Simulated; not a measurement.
TaCo:

```
Ta Co
1.0
     3.06840    0.00000    0.00000
     0.00000    3.06840    0.00000
     0.00000    0.00000    3.06840
Ta Co
1 1
Direct
  0.00000 0.00000 0.00000
  0.50000 0.50000 0.50000
```

The cell comes from a database or a generator and needn't be the stable form of this composition.

Alike in all runs: program unnamed; functional PBEsol; potentials or basis built-in PAW; cutoff 420 eV (not typed: the program's choice for these potentials); k mesh 9 × 9 × 9; occupations fermi-dirac, width 0.05 eV.

The same cell was started in several ways:

```csv
start,free energy over the lowest (meV/atom),net moment (μB),site or absolute moments (μB),gap
"collinear spin, ferromagnetic start of up to 3.5 μB",0.0,1.70,Ta +0.20; Co +1.41,none (metal or under the smearing width)
no spin polarisation,21.6,-,-,none (metal or under the smearing width)
"collinear spin, ferromagnetic start of up to 2 μB",0.0,1.70,Ta +0.20; Co +1.41,none (metal or under the smearing width)
"collinear spin, random start of up to 0.97 μB",0.0,1.70,Ta +0.20; Co +1.41,none (metal or under the smearing width)
```

Allowing spin polarisation gains 22 meV/atom. A still lower state may exist.

Cost: 4 timed runs behind this (PBEsol single point; inputs of 2 atoms) took 1.3 to 4.7 s of wall time each, on 2 threads of AMD EPYC 7R43 (Zen 3). Launch command: `dft run input.yaml --threads 2 --pin off --max-ram 5632MiB --backend cpu --events-out ev --progress --plain --runs-dir out`. The hosts were shared with other jobs. The program was a development build.
